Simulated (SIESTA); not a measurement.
## Zr3S2 in SIESTA: the effect of Hubbard term

Zr3S2:

```
Zr S
1.0
     2.90254    1.67578    3.48777
    -2.90254    1.67578    3.48777
     0.00000   -3.35156    3.48777
Zr S
3 2
Cartesian
  0.9832 1.7029 5.2317
  0.9832 -1.7029 5.2317
  -1.9663 0.0000 5.2317
  0.0000 0.0000 6.9583
  0.0000 0.0000 3.5050
```

The cell comes from a database or a generator and needn't be the stable form of this composition.

Alike in all runs:

| Item | Value |
| --- | --- |
| Program | SIESTA 5.4.2 |
| Task | density of states |
| Functional | PBEsol |
| Potentials or basis | PseudoDojo 0.4 standard (PBEsol files) |
| Basis | DZP (energy shift 0.003 Ry; two zetas on semicore shells) |
| Grid cutoff | 800 Ry |
| Energy shift | 0.003 Ry |
| k mesh | 4 × 4 × 4 |
| Occupations | fermi-dirac, width 0.05 eV |
| Spin | no spin polarisation |
| Hubbard projector method | 1 |
| U from the first cycle | yes |
| broadening (eV) | 0.2 eV |
| window from (eV) | -15 eV |
| window to (eV) | 5 eV |
| energy points | 301 |

```tsv
Hubbard term	pressure (GPa)	largest force (eV/Å)
none	-3.6	0.02
Zr d U = 2 eV	?	?
Zr d U = 4 eV	5.9	0.15
Zr d U = 6 eV	11.3	0.28
```

Question: What does the run with Hubbard term Zr d U = 2 eV give?

Answer: Pressure 0.9 GPa; largest force 0.07 eV/Å.

Worked out: A straight line through the other rows of the pressure, of slope 2.47 GPa per eV, gives 1.2 GPa, against the run's 0.9. A straight line through the other rows of the largest force, of slope 0.0418 eV/Å per eV, gives 0.09 eV/Å, against the run's 0.07.

Caveats: the basis of atomic orbitals isn't converged, which shifts pressures, moduli and gaps; U without spin polarisation on a metal has little footing (some runs).

Run times: 4 timed runs behind this (inputs of 5 atoms) took 82 s to 10 min of wall time each, on one thread of AMD EPYC 9R45 (Zen 5). Launch command of the longest: `siesta < Zr3S2.fdf > Zr3S2.out 2>&1`. The hosts were shared with other jobs, which can slow a run.
